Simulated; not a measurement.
# C5H2BClF6O3: single points with varied inputs, part 2 of 2

Gaussian basis; the settings change from run to run. The steps go on from the part before.

### Step 6. B2GP-PLYP/cc-pVTZ

This run has multiplicity 3, atoms shaken by 0.03 Å, density fitting with cc-pVTZ-jkfit.

The input, in.yaml:

```yaml
crystal:
  periodic: [false, false, false]
  atoms:
    - {symbol: O, position_ang: [1.019672, -0.468246, 2.824174]}
    - {symbol: B, position_ang: [0.051104, -0.510800, 1.758467]}
    - {symbol: Cl, position_ang: [-1.497309, -1.376988, 2.165549]}
    - {symbol: O, position_ang: [-0.298157, 0.862072, 1.309284]}
    - {symbol: C, position_ang: [-0.501317, 1.081365, 0.122348]}
    - {symbol: C, position_ang: [-1.020236, 2.442899, -0.190861]}
    - {symbol: F, position_ang: [-2.203150, 2.660415, 0.434021]}
    - {symbol: F, position_ang: [-1.259707, 2.692772, -1.555233]}
    - {symbol: F, position_ang: [-0.180141, 3.408852, 0.132947]}
    - {symbol: C, position_ang: [-0.275769, 0.213380, -0.973259]}
    - {symbol: C, position_ang: [0.415068, -0.914646, -0.628019]}
    - {symbol: C, position_ang: [1.046953, -1.900754, -1.589143]}
    - {symbol: F, position_ang: [0.550213, -3.118441, -1.456509]}
    - {symbol: F, position_ang: [0.698208, -1.548841, -2.847785]}
    - {symbol: F, position_ang: [2.304456, -1.933367, -1.569536]}
    - {symbol: O, position_ang: [0.695847, -1.270497, 0.551955]}
    - {symbol: H, position_ang: [0.719145, -0.850783, 3.644867]}
    - {symbol: H, position_ang: [-0.441568, 0.429562, -2.013552]}
basis:
  gaussian: {orbitals: cc-pVTZ, fitting: {mean_field: cc-pVTZ-jkfit}}
magnetization: {spin_polarized: true, initial_magnetization: 2}
hamiltonian: {xc: {name: B2GP-PLYP}}
```

Launch:

```console
$ dft run in.yaml --threads 10 --pin off --events-out ev --progress --plain --max-ram 110592MiB --backend cuda --devices 0, --max-vram 75GiB
```

Output, cut to the lines that bear on the results:

```text
Functional definition: B2GP-PLYP
  name "B2GP-PLYP"
  cite "Karton, Tarnopolsky, Lamère, Schatz & Martin, J. Phys. Chem. A 112, 12868 (2008) doi:10.1021/jp801805p"
  cite "Becke, Phys. Rev. A 38, 3098 (1988) doi:10.1103/PhysRevA.38.3098"
  cite "Lee, Yang & Parr, Phys. Rev. B 37, 785 (1988) doi:10.1103/PhysRevB.37.785"
[...]
1366 factors; integrals over basis functions are off by at most 8.4e-1 eV
[...]
mean field -40807.37998327 eV, -1499.6435541494 hartree, gradient 8.4e-6 eV, S^2 2.016753; 0 other end points of the search recorded, 0 dependent functions left out
20 core orbitals not correlated: weight in the atoms' cores, before any rotation towards them, 1.000 or more for the frozen orbitals, at most 0.000 for the correlated occupied ones
reference -40807.38012205 eV, -1499.6435592497 hartree; 47, 45 occupied and 445, 447 virtual orbitals, 1366 factors
second order -99.70353626 eV of doubles, -0.00000000 eV of singles
Total energy: -40843.27339511 eV, -1500.9626127052 hartree
```

It took 4.4 s on 1 × H100 with 10 threads of AMD EPYC 7R13, shared host; peak host memory 2.1 GiB.

⟨S²⟩ 2.017.

### Step 7. revPBE/6-31G

This run has D3(BJ) with three-body dispersion.

The input, in.yaml:

```yaml
crystal:
  periodic: [false, false, false]
  atoms:
    - {symbol: O, position_ang: [1.017933, -0.414519, 2.789407]}
    - {symbol: B, position_ang: [0.081378, -0.536980, 1.790291]}
    - {symbol: Cl, position_ang: [-1.482003, -1.409842, 2.192102]}
    - {symbol: O, position_ang: [-0.306413, 0.854665, 1.274137]}
    - {symbol: C, position_ang: [-0.511537, 1.090786, 0.049965]}
    - {symbol: C, position_ang: [-1.058283, 2.492071, -0.225915]}
    - {symbol: F, position_ang: [-2.195417, 2.673538, 0.431329]}
    - {symbol: F, position_ang: [-1.287924, 2.666843, -1.525037]}
    - {symbol: F, position_ang: [-0.181473, 3.405616, 0.173919]}
    - {symbol: C, position_ang: [-0.229775, 0.209467, -0.977975]}
    - {symbol: C, position_ang: [0.451267, -0.934915, -0.604567]}
    - {symbol: C, position_ang: [1.027492, -1.897095, -1.644187]}
    - {symbol: F, position_ang: [0.563185, -3.121571, -1.437146]}
    - {symbol: F, position_ang: [0.695507, -1.521406, -2.876913]}
    - {symbol: F, position_ang: [2.352075, -1.919651, -1.552686]}
    - {symbol: O, position_ang: [0.700186, -1.264407, 0.589513]}
    - {symbol: H, position_ang: [0.744614, -0.813997, 3.615005]}
    - {symbol: H, position_ang: [-0.418512, 0.452995, -2.009338]}
basis:
  gaussian: {orbitals: 6-31G}
hamiltonian: {xc: {name: revPBE}, dispersion: d3bjatm}
```

Launch:

```console
$ dft run in.yaml --threads 10 --pin off --events-out ev --progress --plain --max-ram 110592MiB --backend cpu
```

Output:

```text
Functional definition: revPBE
  name "revPBE"
  cite "Zhang & Yang, Phys. Rev. Lett. 80, 890 (1998) doi:10.1103/PhysRevLett.80.890"
  cite "Perdew, Burke & Ernzerhof, Phys. Rev. Lett. 77, 3865 (1996) doi:10.1103/PhysRevLett.77.3865"
  parameter kappa = 1.245
  parameter beta = 0.06672455060314922
  exchange = pbe_x(kappa = kappa, mu = beta*pi^2/3)
  correlation = pbe_c(beta = beta)
2119 factors; their error is unknown
mean field evaluation 1: about -40828.5794 eV, gradient 8.5e1 eV
mean field evaluation 2: about -40755.1017 eV, gradient 1.8e2 eV
mean field evaluation 4: about -40841.0577 eV, gradient 1.3e1 eV
mean field evaluation 8: about -40841.5495 eV, gradient 4.7e-1 eV
mean field evaluation 16: about -40841.3448 eV, gradient 3.3e-4 eV
mean field -40841.34481152 eV, -1500.8917385657 hartree, gradient 7.3e-5 eV, S^2 0.000000; 0 other end points of the search recorded, 0 dependent functions left out
reference -40841.34484504 eV, -1500.8917397974 hartree; 66, 66 occupied and 86, 86 virtual orbitals, 2119 factors
Total energy: -40842.64663967 eV, -1500.9395798677 hartree
```

Run time: 1.2 s. Hardware: 10 threads of AMD EPYC 7R13, shared host.

### Step 8. wPBEh/ANO-RCC-VTZP

in.yaml: that of step 7 with these lines changed.

```diff
@@ -22,3 +22,4 @@
 basis:
-  gaussian: {orbitals: 6-31G}
-hamiltonian: {xc: {name: revPBE}, dispersion: d3bjatm}
+  gaussian: {orbitals: ANO-RCC-VTZP}
+hamiltonian: {xc: {name: wPBEh}}
+output: {forces: true}
```

Launch:

```console
$ dft run in.yaml --threads 10 --pin off --events-out ev --progress --plain --max-ram 110592MiB --backend cuda --devices 0, --max-vram 75GiB
```

Output, cut to the lines that bear on the results:

```text
Functional definition: wPBEh
  name "wPBEh"
  cite "Heyd, Scuseria & Ernzerhof, J. Chem. Phys. 118, 8207 (2003) doi:10.1063/1.1564060"
  cite "Krukau, Vydrov, Izmaylov & Scuseria, J. Chem. Phys. 125, 224106 (2006) doi:10.1063/1.2404663"
  cite "Heyd & Scuseria, J. Chem. Phys. 120, 7274 (2004) doi:10.1063/1.1668634"
  cite "Ernzerhof & Perdew, J. Chem. Phys. 109, 3313 (1998) doi:10.1063/1.476928"
  cite "Perdew, Burke & Ernzerhof, Phys. Rev. Lett. 77, 3865 (1996) doi:10.1103/PhysRevLett.77.3865"
  parent pbe
[...]
3769 factors; their error is unknown
162 factors; integrals over basis functions are off by at most 2.2e-6 eV
[...]
mean field -40906.15431598 eV, -1503.2734439252 hartree, gradient 1.7e-5 eV, S^2 0.000000; 0 other end points of the search recorded, 0 dependent functions left out
[...]
Atom 8 at    -0.181473     3.405616     0.173919 Å, force     0.007656     0.026868     0.004709 eV/Å
Atom 9 at    -0.229775     0.209467    -0.977975 Å, force    -0.001393     0.010990    -0.036326 eV/Å
Atom 10 at     0.451267    -0.934915    -0.604567 Å, force     0.004597    -0.014025    -0.011856 eV/Å
Atom 11 at     1.027492    -1.897095    -1.644187 Å, force    -0.013597     0.020994     0.011300 eV/Å
Atom 12 at     0.563185    -3.121571    -1.437146 Å, force     0.000748    -0.027078    -0.007165 eV/Å
Atom 13 at     0.695507    -1.521406    -2.876913 Å, force     0.000575    -0.004282    -0.024285 eV/Å
Atom 14 at     2.352075    -1.919651    -1.552686 Å, force     0.027094    -0.011016    -0.007432 eV/Å
Atom 15 at     0.700186    -1.264407     0.589513 Å, force     0.002436     0.000764    -0.023275 eV/Å
Atom 16 at     0.744614    -0.813997     3.615005 Å, force     0.042619     0.045023    -0.075120 eV/Å
Atom 17 at    -0.418512     0.452995    -2.009338 Å, force     0.008866    -0.009472     0.042689 eV/Å
Dipole moment:     0.018466     0.156930    -0.461476 e Å
```

Run time: 9 s. Hardware: 1 × H100 with 10 threads of AMD EPYC 7R13, shared host; peak host memory 2.5 GiB.

Largest force 0.120 eV/Å, dipole 2.34 D.

### Step 9. r2SCAN/ANO-RCC-VTZP

Options: D4 dispersion, the search for lower states set to light.

in.yaml: that of step 8 with these lines changed.

```diff
@@ -23,3 +23,4 @@
   gaussian: {orbitals: ANO-RCC-VTZP}
-hamiltonian: {xc: {name: wPBEh}}
+hamiltonian: {xc: {name: r2SCAN}, dispersion: d4}
+scf: {lower_state_search: light}
 output: {forces: true}
```

The command is unchanged.

Output, cut to the lines that bear on the results:

```text
Functional definition: r2SCAN
  name "r2SCAN"
  cite "Furness, Kaplan, Ning, Perdew & Sun, J. Phys. Chem. Lett. 11, 8208 (2020) doi:10.1021/acs.jpclett.0c02405"
  cite "Furness, Kaplan, Ning, Perdew & Sun, J. Phys. Chem. Lett. 11, 9248 (2020) doi:10.1021/acs.jpclett.0c03077"
  parent r2scan
[...]
3672 factors; their error is unknown
[...]
mean field -40922.50910087 eV, -1503.8744711839 hartree, gradient 2.4e-5 eV, S^2 0.000000; 0 other end points of the search recorded, 0 dependent functions left out
[...]
reference -40922.50913374 eV, -1503.8744723918 hartree; 66, 66 occupied and 446, 446 virtual orbitals, 3672 factors
Total energy: -40922.68218591 eV, -1503.8808319419 hartree
Relativity: scalar
Atom 0 at     1.017933    -0.414519     2.789407 Å, force     0.057202     0.016656     0.032386 eV/Å
[...]
Atom 8 at    -0.181473     3.405616     0.173919 Å, force     0.248291     0.286127     0.130419 eV/Å
Atom 9 at    -0.229775     0.209467    -0.977975 Å, force    -0.044182     0.027676    -0.151231 eV/Å
Atom 10 at     0.451267    -0.934915    -0.604567 Å, force    -0.043893     0.009190    -0.428867 eV/Å
Atom 11 at     1.027492    -1.897095    -1.644187 Å, force    -0.158697     0.260863     0.232895 eV/Å
Atom 12 at     0.563185    -3.121571    -1.437146 Å, force    -0.120665    -0.372267     0.062041 eV/Å
Atom 13 at     0.695507    -1.521406    -2.876913 Å, force    -0.088849     0.095585    -0.358435 eV/Å
Atom 14 at     2.352075    -1.919651    -1.552686 Å, force     0.400626    -0.029222     0.026887 eV/Å
Atom 15 at     0.700186    -1.264407     0.589513 Å, force     0.158846    -0.211629     0.371498 eV/Å
Atom 16 at     0.744614    -0.813997     3.615005 Å, force     0.003758    -0.008918     0.033375 eV/Å
Atom 17 at    -0.418512     0.452995    -2.009338 Å, force     0.009128    -0.005820     0.031771 eV/Å
Dipole moment:     0.023352     0.151918    -0.438717 e Å
```

Wall time 7 s (1 × H100 with 10 threads of AMD EPYC 7R13, shared host); peak host memory 1.7 GiB.

Largest force 0.457 eV/Å, dipole 2.23 D.

### Step 10. PBE0-DH/6-31++G**

Set apart from the defaults: high accuracy, the search for lower states set to off.

in.yaml: that of step 9 with these lines changed.

```diff
@@ -22,5 +22,6 @@
 basis:
-  gaussian: {orbitals: ANO-RCC-VTZP}
-hamiltonian: {xc: {name: r2SCAN}, dispersion: d4}
-scf: {lower_state_search: light}
+  gaussian: {orbitals: "6-31++G**"}
+hamiltonian: {xc: {name: PBE0-DH}}
+accuracy: high
+scf: {lower_state_search: off}
 output: {forces: true}
```

Same command.

Output, cut to the lines that bear on the results:

```text
Functional definition: PBE0-DH
  name "PBE0-DH"
  cite "Brémond & Adamo, J. Chem. Phys. 135, 024106 (2011) doi:10.1063/1.3604569"
  cite "Perdew, Burke & Ernzerhof, Phys. Rev. Lett. 77, 3865 (1996) doi:10.1103/PhysRevLett.77.3865"
[...]
6654 factors; integrals over basis functions are off by at most 4.2e-8 eV
[...]
mean field -40816.48034218 eV, -1499.9779861710 hartree, gradient 3.3e-8 eV, S^2 0.000000; 0 other end points of the search recorded, 0 dependent functions left out
20 core orbitals not correlated: weight in the atoms' cores, before any rotation towards them, 1.000 or more for the frozen orbitals, at most 0.000 for the correlated occupied ones
reference -40816.48034668 eV, -1499.9779863365 hartree; 46, 46 occupied and 254, 254 virtual orbitals, 6654 factors
second order -82.36543256 eV of doubles, -0.00000000 eV of singles
[...]
Atom 9 at    -0.229775     0.209467    -0.977975 Å, force    -0.036244     0.048090    -0.202513 eV/Å
Atom 10 at     0.451267    -0.934915    -0.604567 Å, force     0.010723    -0.082417    -0.208369 eV/Å
Atom 11 at     1.027492    -1.897095    -1.644187 Å, force    -0.023852     0.051740     0.131440 eV/Å
Atom 12 at     0.563185    -3.121571    -1.437146 Å, force    -0.006195    -0.005788     0.006954 eV/Å
Atom 13 at     0.695507    -1.521406    -2.876913 Å, force    -0.016515     0.023800    -0.020056 eV/Å
Atom 14 at     2.352075    -1.919651    -1.552686 Å, force     0.003971     0.006229     0.003925 eV/Å
Atom 15 at     0.700186    -1.264407     0.589513 Å, force     0.055010     0.000174     0.206676 eV/Å
Atom 16 at     0.744614    -0.813997     3.615005 Å, force     0.059700     0.060924    -0.099048 eV/Å
Atom 17 at    -0.418512     0.452995    -2.009338 Å, force     0.008503    -0.007432     0.035864 eV/Å
Dipole moment:     0.009245     0.157696    -0.477788 e Å
Checks for a lower state left out: starts, cluster_reference, orbital_swaps, neighbouring_geometries, increment
```

It took 9 s on 1 × H100 with 10 threads of AMD EPYC 7R13, shared host; peak host memory 5.2 GiB.

Largest force 0.224 eV/Å, dipole 2.42 D.

### Step 11. All runs side by side

```tsv
level	charge	multiplicity	geometry	functions	energy (eV)	time
r2SCAN/def2-SVPD	0	1	relaxed, point charge	370	-40825.576	7 s
wB97X/x2c-TZVPPall	0	1	relaxed	535	-40928.207	3.4 s
BHLYP/STO-3G	0	3	relaxed	86	-40319.881	3.4 s
B97M-V/def2-mTZVP	0	1	relaxed	328	-40863.563	2.4 s
B2GP-PLYP/cc-pVTZ	0	3	shaken	512	-40843.273	4.4 s
revPBE/6-31G	0	1	relaxed	152	-40842.647	1.2 s
wPBEh/ANO-RCC-VTZP	0	1	relaxed	512	-40906.154	9 s
r2SCAN/ANO-RCC-VTZP	0	1	relaxed	512	-40922.682	7 s
PBE0-DH/6-31++G**	0	1	relaxed	320	-40826.776	9 s
```

### Step 12. Results

The summary covers parts 1 to 2.

```
                                         quantity                    value
                                             runs                        9
                                         quickest      revPBE/6-31G, 1.2 s
                                          slowest  wPBEh/ANO-RCC-VTZP, 9 s
spread of total energies, same state and geometry                 101.4 eV
                  dipole, same state and geometry           2.22 to 2.42 D
```

What this shows: wPBEh/ANO-RCC-VTZP took 8 times as long as revPBE/6-31G. The jobs differ in tasks and options as well as level. The totals spread over 101 eV; they can't be compared across methods or bases. Some of these runs are scalar-relativistic and others not, which shifts the totals of all-electron atoms past neon by eV; core potentials, where a basis has them, take the core out of the total altogether. At the PBE0-D4/def2-TZVP geometry and in the same state, runs without warnings or point charges leave forces up to 0.65 eV/Å (B97M-V/def2-mTZVP). At that geometry and state the dipole changes by 9 % between the lowest and highest value.
